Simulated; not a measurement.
# Si3H6O: a spread of methods and bases, part 2 of 2

Gaussian basis; the settings change from run to run. The steps go on from the part before.

## (6) wB97X-V/x2c-TZVPPall

This run has density fitting with cc-pVTZ-jkfit.

in.yaml

```yaml
crystal:
  periodic: [false, false, false]
  atoms:
    - {symbol: Si, position_ang: [-1.396932, 0.924992, -0.990216]}
    - {symbol: Si, position_ang: [-0.332816, -0.600695, 0.419094]}
    - {symbol: O, position_ang: [1.052366, -1.341076, -0.248960]}
    - {symbol: Si, position_ang: [1.779248, -0.481287, 1.013000]}
    - {symbol: H, position_ang: [-2.075650, 0.235697, -2.120792]}
    - {symbol: H, position_ang: [-2.414280, 1.670375, -0.200848]}
    - {symbol: H, position_ang: [-0.392845, 1.879096, -1.527716]}
    - {symbol: H, position_ang: [-1.264862, -1.575881, 1.048746]}
    - {symbol: H, position_ang: [2.411002, -1.339624, 2.044885]}
    - {symbol: H, position_ang: [2.717767, 0.577304, 0.565707]}
basis:
  gaussian: {orbitals: x2c-TZVPPall, fitting: {mean_field: cc-pVTZ-jkfit}}
hamiltonian: {xc: {name: wB97X-V}}
output: {forces: true}
```

On the command line:

```console
dft run in.yaml --threads 2 --pin off --events-out ev --progress --plain --max-ram 4352MiB
```

The program printed:

```text
Functional definition: wB97X-V
  name "wB97X-V"
  cite "Mardirossian & Head-Gordon, Phys. Chem. Chem. Phys. 16, 9904 (2014) doi:10.1039/C3CP54374A"
  cite "Becke, J. Chem. Phys. 107, 8554 (1997) doi:10.1063/1.475007"
  cite "Vydrov & Van Voorhis, J. Chem. Phys. 133, 244103 (2010) doi:10.1063/1.3521275"
  parameter omega = 0.3/bohr
  parameter cx = 0.167
  parameter cx1 = 0.603
  parameter cx2 = 1.194
  parameter css0 = 0.556
  parameter css1 = -0.257
  parameter cos0 = 1.219
  parameter cos1 = -1.850
  parameter b = 6.0
  parameter c = 0.01
  exchange = spin_sum(e_x_unif_sr(omega)*poly(b97_u_x, 1 - cx, cx1, cx2)) + cx*exact_x_sr(omega) + exact_x_lr(omega)
  correlation = spin_sum(e_c_pw_same_spin*poly(b97_u_same, css0, css1))
      + integral(e_c_pw_opposite_spin*poly(b97_u_opposite, cos0, cos1)) + vv10(b, c)
622 factors; integrals over basis functions are off by at most 1.0e0 eV
622 factors; integrals over basis functions are off by at most 5.6e-7 eV
mean field evaluation 1: about -25821.3608 eV, gradient 5.3e1 eV
mean field evaluation 2: about -25816.4284 eV, gradient 7.6e1 eV
mean field evaluation 4: about -25826.3650 eV, gradient 6.2e-1 eV
mean field evaluation 8: about -25826.3791 eV, gradient 1.8e-2 eV
mean field -25826.37910413 eV, -949.1019263284 hartree, gradient 3.9e-5 eV, S^2 0.000000; 0 other end points of the search recorded, 0 dependent functions left out
the calculation of the forces begins
reference -25826.37910171 eV, -949.1019262395 hartree; 28, 28 occupied and 213, 213 virtual orbitals, 622 factors
Total energy: -25826.37910171 eV, -949.1019262395 hartree
Relativity: scalar
Atom 0 at    -1.396932     0.924992    -0.990216 Å, force    -0.051598     0.042860    -0.047167 eV/Å
Atom 1 at    -0.332816    -0.600695     0.419094 Å, force     0.055143    -0.041379     0.100734 eV/Å
Atom 2 at     1.052366    -1.341076    -0.248960 Å, force     0.017680    -0.046743    -0.078023 eV/Å
Atom 3 at     1.779248    -0.481287     1.013000 Å, force    -0.029214     0.014685     0.024677 eV/Å
Atom 4 at    -2.075650     0.235697    -2.120792 Å, force     0.032849     0.028227     0.055221 eV/Å
Atom 5 at    -2.414280     1.670375    -0.200848 Å, force     0.038364    -0.022853    -0.036654 eV/Å
Atom 6 at    -0.392845     1.879096    -1.527716 Å, force    -0.039320    -0.037518     0.022365 eV/Å
Atom 7 at    -1.264862    -1.575881     1.048746 Å, force     0.028905     0.057019    -0.033661 eV/Å
Atom 8 at     2.411002    -1.339624     2.044885 Å, force    -0.019293     0.055940    -0.043500 eV/Å
Atom 9 at     2.717767     0.577304     0.565707 Å, force    -0.033516    -0.050236     0.036008 eV/Å
Dipole moment:    -0.085436     0.191316     0.166564 e Å
```

Run time: 11 s. Hardware: 2 threads of Arm Neoverse V2, shared host; peak memory 0.69 GiB.

Largest force 0.122 eV/Å, dipole 1.29 D.

## (7) r2SCANh/6-31++G**

Changes to in.yaml since step 6:

```diff
@@ -14,4 +14,3 @@
 basis:
-  gaussian: {orbitals: x2c-TZVPPall, fitting: {mean_field: cc-pVTZ-jkfit}}
-hamiltonian: {xc: {name: wB97X-V}}
-output: {forces: true}
+  gaussian: {orbitals: "6-31++G**"}
+hamiltonian: {xc: {name: r2SCANh}}
```

Launched as before.

The program printed:

```text
Functional definition: r2SCANh
  name "r2SCANh"
  cite "Bursch, Neugebauer, Ehlert & Grimme, J. Chem. Phys. 156, 134105 (2022) doi:10.1063/5.0086040"
  cite "Furness, Kaplan, Ning, Perdew & Sun, J. Phys. Chem. Lett. 11, 8208 (2020) doi:10.1021/acs.jpclett.0c02405"
  cite "Furness, Kaplan, Ning, Perdew & Sun, J. Phys. Chem. Lett. 11, 9248 (2020) doi:10.1021/acs.jpclett.0c03077"
  parent r2scan
  parameter a = 0.1
  parameter k0 = 0.174
  parameter k1 = 0.065
  parameter a1 = 4.9479
  exchange = (1 - a)*r2scan_x(k0 = k0, k1 = k1, a1 = a1) + a*exact_x
  correlation = r2scan_c
1225 factors; their error is unknown
mean field evaluation 1: about -25766.9547 eV, gradient 5.7e1 eV
mean field evaluation 2: about -25726.8733 eV, gradient 1.4e2 eV
mean field evaluation 4: about -25773.1278 eV, gradient 4.0e0 eV
mean field evaluation 8: about -25773.1755 eV, gradient 7.4e-2 eV
mean field evaluation 16: about -25773.2049 eV, gradient 2.5e-5 eV
mean field -25773.20492939 eV, -947.1478114493 hartree, gradient 2.5e-5 eV, S^2 0.000000; 0 other end points of the search recorded, 0 dependent functions left out
reference -25773.20496491 eV, -947.1478127545 hartree; 28, 28 occupied and 96, 96 virtual orbitals, 1225 factors
Total energy: -25773.20496491 eV, -947.1478127545 hartree
```

Run time: 4.1 s. Hardware: 2 threads of Arm Neoverse V2, shared host.

## (8) B3LYP5/6-31G*

Set apart from the defaults: atoms shaken by 0.08 Å.

in.yaml

```yaml
crystal:
  periodic: [false, false, false]
  atoms:
    - {symbol: Si, position_ang: [-1.567829, 0.901525, -1.101015]}
    - {symbol: Si, position_ang: [-0.357638, -0.552711, 0.553724]}
    - {symbol: O, position_ang: [1.048454, -1.346838, -0.316687]}
    - {symbol: Si, position_ang: [1.681492, -0.465484, 0.871293]}
    - {symbol: H, position_ang: [-2.025566, 0.283355, -2.234005]}
    - {symbol: H, position_ang: [-2.429229, 1.691065, -0.234544]}
    - {symbol: H, position_ang: [-0.442119, 1.983365, -1.444266]}
    - {symbol: H, position_ang: [-1.293300, -1.456663, 1.091435]}
    - {symbol: H, position_ang: [2.514309, -1.413586, 2.073792]}
    - {symbol: H, position_ang: [2.813127, 0.714727, 0.488614]}
basis:
  gaussian: {orbitals: "6-31G*"}
hamiltonian: {xc: {name: B3LYP5}}
output: {forces: true}
```

Same command.

The program printed:

```text
Functional definition: B3LYP5
  name "B3LYP5"
  cite "Stephens, Devlin, Chabalowski & Frisch, J. Phys. Chem. 98, 11623 (1994) doi:10.1021/j100096a001"
  cite "Becke, Phys. Rev. A 38, 3098 (1988) doi:10.1103/PhysRevA.38.3098"
  cite "Lee, Yang & Parr, Phys. Rev. B 37, 785 (1988) doi:10.1103/PhysRevB.37.785"
  cite "Vosko, Wilk & Nusair, Can. J. Phys. 58, 1200 (1980) doi:10.1139/p80-159"
  parameter a0 = 0.2
  parameter ax = 0.72
  parameter ac = 0.81
  exchange = (1 - a0 - ax)*slater_x + ax*b88_x + a0*exact_x
  correlation = (1 - ac)*vwn5_c + ac*lyp_c
813 factors; integrals over basis functions are off by at most 1.0e-3 eV
mean field evaluation 1: about -25764.4634 eV, gradient 5.5e1 eV
mean field evaluation 2: about -25719.6038 eV, gradient 1.5e2 eV
mean field evaluation 4: about -25770.2102 eV, gradient 4.0e0 eV
mean field evaluation 8: about -25770.4472 eV, gradient 2.6e-1 eV
mean field evaluation 16: about -25770.4475 eV, gradient 3.3e-5 eV
mean field -25770.44748596 eV, -947.0464772722 hartree, gradient 3.3e-5 eV, S^2 0.000000; 0 other end points of the search recorded, 0 dependent functions left out
the calculation of the forces begins
reference -25770.44776576 eV, -947.0464875547 hartree; 28, 28 occupied and 56, 56 virtual orbitals, 813 factors
Total energy: -25770.44776576 eV, -947.0464875547 hartree
Atom 0 at    -1.567829     0.901525    -1.101015 Å, force     3.893108     1.748403     3.074717 eV/Å
Atom 1 at    -0.357638    -0.552711     0.553724 Å, force    -2.079721     1.222720    -3.246342 eV/Å
Atom 2 at     1.048454    -1.346838    -0.316687 Å, force    -1.807886    -0.556409    -0.775609 eV/Å
Atom 3 at     1.681492    -0.465484     0.871293 Å, force     7.114032     0.993074     3.321626 eV/Å
Atom 4 at    -2.025566     0.283355    -2.234005 Å, force    -1.189700    -1.181162    -2.123598 eV/Å
Atom 5 at    -2.429229     1.691065    -0.234544 Å, force    -0.950378     0.170661     0.034914 eV/Å
Atom 6 at    -0.442119     1.983365    -1.444266 Å, force    -1.066979    -1.099393     0.007426 eV/Å
Atom 7 at    -1.293300    -1.456663     1.091435 Å, force    -0.899695    -1.311953     0.919898 eV/Å
Atom 8 at     2.514309    -1.413586     2.073792 Å, force    -1.316255     1.430444    -1.641077 eV/Å
Atom 9 at     2.813127     0.714727     0.488614 Å, force    -1.696526    -1.416386     0.428045 eV/Å
Dipole moment:    -0.452845     0.190365     0.127886 e Å
```

Run time: 1.9 s. Hardware: 2 threads of Arm Neoverse V2, shared host.

Largest force 7.914 eV/Å, dipole 2.44 D.

## (9) rPW86-PBE/6-31++G**

This run has a grid of angular degree 47.

in.yaml

```yaml
crystal:
  periodic: [false, false, false]
  atoms:
    - {symbol: Si, position_ang: [-1.396932, 0.924992, -0.990216]}
    - {symbol: Si, position_ang: [-0.332816, -0.600695, 0.419094]}
    - {symbol: O, position_ang: [1.052366, -1.341076, -0.248960]}
    - {symbol: Si, position_ang: [1.779248, -0.481287, 1.013000]}
    - {symbol: H, position_ang: [-2.075650, 0.235697, -2.120792]}
    - {symbol: H, position_ang: [-2.414280, 1.670375, -0.200848]}
    - {symbol: H, position_ang: [-0.392845, 1.879096, -1.527716]}
    - {symbol: H, position_ang: [-1.264862, -1.575881, 1.048746]}
    - {symbol: H, position_ang: [2.411002, -1.339624, 2.044885]}
    - {symbol: H, position_ang: [2.717767, 0.577304, 0.565707]}
basis:
  gaussian: {orbitals: "6-31++G**", final_grid: {core_spheres: 20, valence_spheres: 16, degree: 47}}
hamiltonian: {xc: {name: rPW86-PBE}}
```

Launched as before.

The program printed:

```text
Functional definition: rPW86-PBE
  name "rPW86-PBE"
  cite "Murray, Lee & Langreth, J. Chem. Theory Comput. 5, 2754 (2009) doi:10.1021/ct900365q"
  cite "Perdew, Burke & Ernzerhof, Phys. Rev. Lett. 77, 3865 (1996) doi:10.1103/PhysRevLett.77.3865"
  parent pbe
  exchange = rpw86_x
  correlation = pbe_c
1225 factors; their error is unknown
mean field evaluation 1: about -25795.6662 eV, gradient 6.8e1 eV
mean field evaluation 2: about -25661.7277 eV, gradient 2.0e2 eV
mean field evaluation 4: about -25804.6189 eV, gradient 1.1e1 eV
mean field evaluation 8: about -25805.0399 eV, gradient 1.3e-1 eV
mean field evaluation 16: about -25804.9872 eV, gradient 6.4e-4 eV
mean field -25804.98715237 eV, -948.3157866011 hartree, gradient 2.9e-5 eV, S^2 0.000000; 0 other end points of the search recorded, 0 dependent functions left out
reference -25804.98735984 eV, -948.3157942253 hartree; 28, 28 occupied and 96, 96 virtual orbitals, 1225 factors
Total energy: -25804.98735984 eV, -948.3157942253 hartree
```

It took 3.7 s on 2 threads of Arm Neoverse V2, shared host.

## (10) B2GP-PLYP/aug-pcseg-2

Options: charge +1, multiplicity 2, the search for lower states set to light.

Changes to in.yaml since step 9:

```diff
@@ -14,3 +14,6 @@
 basis:
-  gaussian: {orbitals: "6-31++G**", final_grid: {core_spheres: 20, valence_spheres: 16, degree: 47}}
-hamiltonian: {xc: {name: rPW86-PBE}}
+  gaussian: {orbitals: aug-pcseg-2}
+total_charge: 1
+magnetization: {spin_polarized: true, initial_magnetization: 1}
+hamiltonian: {xc: {name: B2GP-PLYP}}
+scf: {lower_state_search: light}
```

Same command.

The program printed:

```text
Functional definition: B2GP-PLYP
  name "B2GP-PLYP"
  cite "Karton, Tarnopolsky, Lamère, Schatz & Martin, J. Phys. Chem. A 112, 12868 (2008) doi:10.1021/jp801805p"
  cite "Becke, Phys. Rev. A 38, 3098 (1988) doi:10.1103/PhysRevA.38.3098"
  cite "Lee, Yang & Parr, Phys. Rev. B 37, 785 (1988) doi:10.1103/PhysRevB.37.785"
  parameter a = 0.65
  parameter c = 0.36
  exchange = (1 - a)*b88_x + a*exact_x
  correlation = (1 - c)*lyp_c + c*(mp2_os + mp2_ss)
2081 factors; integrals over basis functions are off by at most 5.9e-4 eV
mean field evaluation 1: about -25739.9086 eV, gradient 5.0e1 eV
mean field evaluation 2: about -25740.0289 eV, gradient 5.0e1 eV
mean field evaluation 4: about -25749.2422 eV, gradient 5.9e0 eV
mean field evaluation 8: about -25749.4864 eV, gradient 6.3e-1 eV
mean field evaluation 16: about -25749.5014 eV, gradient 1.9e-2 eV
mean field -25749.50143573 eV, -946.2767241241 hartree, gradient 8.2e-6 eV, S^2 0.761419; 0 other end points of the search recorded, 0 dependent functions left out
16 core orbitals not correlated: weight in the atoms' cores, before any rotation towards them, 1.000 or more for the frozen orbitals, at most 0.000 for the correlated occupied ones
reference -25749.50160175 eV, -946.2767302251 hartree; 12, 11 occupied and 306, 307 virtual orbitals, 2081 factors
second order -17.97196199 eV of doubles, -0.00000000 eV of singles
Total energy: -25755.97150806 eV, -946.5144948968 hartree
```

Run time: 34 s. Hardware: 2 threads of Arm Neoverse V2, shared host; peak memory 1.7 GiB.

⟨S²⟩ 0.761.

## (11) All runs side by side

```csv
level,charge,multiplicity,geometry,functions,energy (eV),time
BLYP/pcseg-2,0,1,relaxed,216,-25780.124,3.2 s
B2GP-PLYP/x2c-TZVPPall,0,1,relaxed,241,-25815.460,21 s
SPW92/def2-mTZVP,0,3,scaled,108,-25659.140,5.5 s
B2PLYP/aug-cc-pVTZ,0,1,shaken,334,-25767.922,53 s
wB97X-V/x2c-TZVPPall,0,1,relaxed,241,-25826.379,11 s
r2SCANh/6-31++G**,0,1,relaxed,124,-25773.205,4.1 s
B3LYP5/6-31G*,0,1,shaken,84,-25770.448,1.9 s
rPW86-PBE/6-31++G**,0,1,relaxed,124,-25804.987,3.7 s
B2GP-PLYP/aug-pcseg-2,1,2,relaxed,334,-25755.972,34 s
```

## (12) Outcome

What follows sums up all 2 parts.

| quantity | value |
| --- | --- |
| runs | 9 |
| quickest | B3LYP5/6-31G*, 1.9 s |
| slowest | B2PLYP/aug-cc-pVTZ, 53 s |
| spread of total energies, same state and geometry | 53.2 eV |
| dipole, same state and geometry | 1.27 to 1.36 D |

Run time spans a factor of 28, from B3LYP5/6-31G* to B2PLYP/aug-cc-pVTZ. The jobs differ in tasks and options as well as level. The totals spread over 53 eV; they can't be compared across methods or bases. Some of these runs are scalar-relativistic and others not, which shifts the totals of all-electron atoms past neon by eV; core potentials, where a basis has them, take the core out of the total altogether. At the PBE0-D4/def2-TZVP geometry and in the same state, runs without warnings or point charges leave forces up to 0.76 eV/Å (BLYP/pcseg-2), against 7.9 eV/Å where the atoms were moved. At that geometry and state the dipole changes by 7 % between the lowest and highest value.
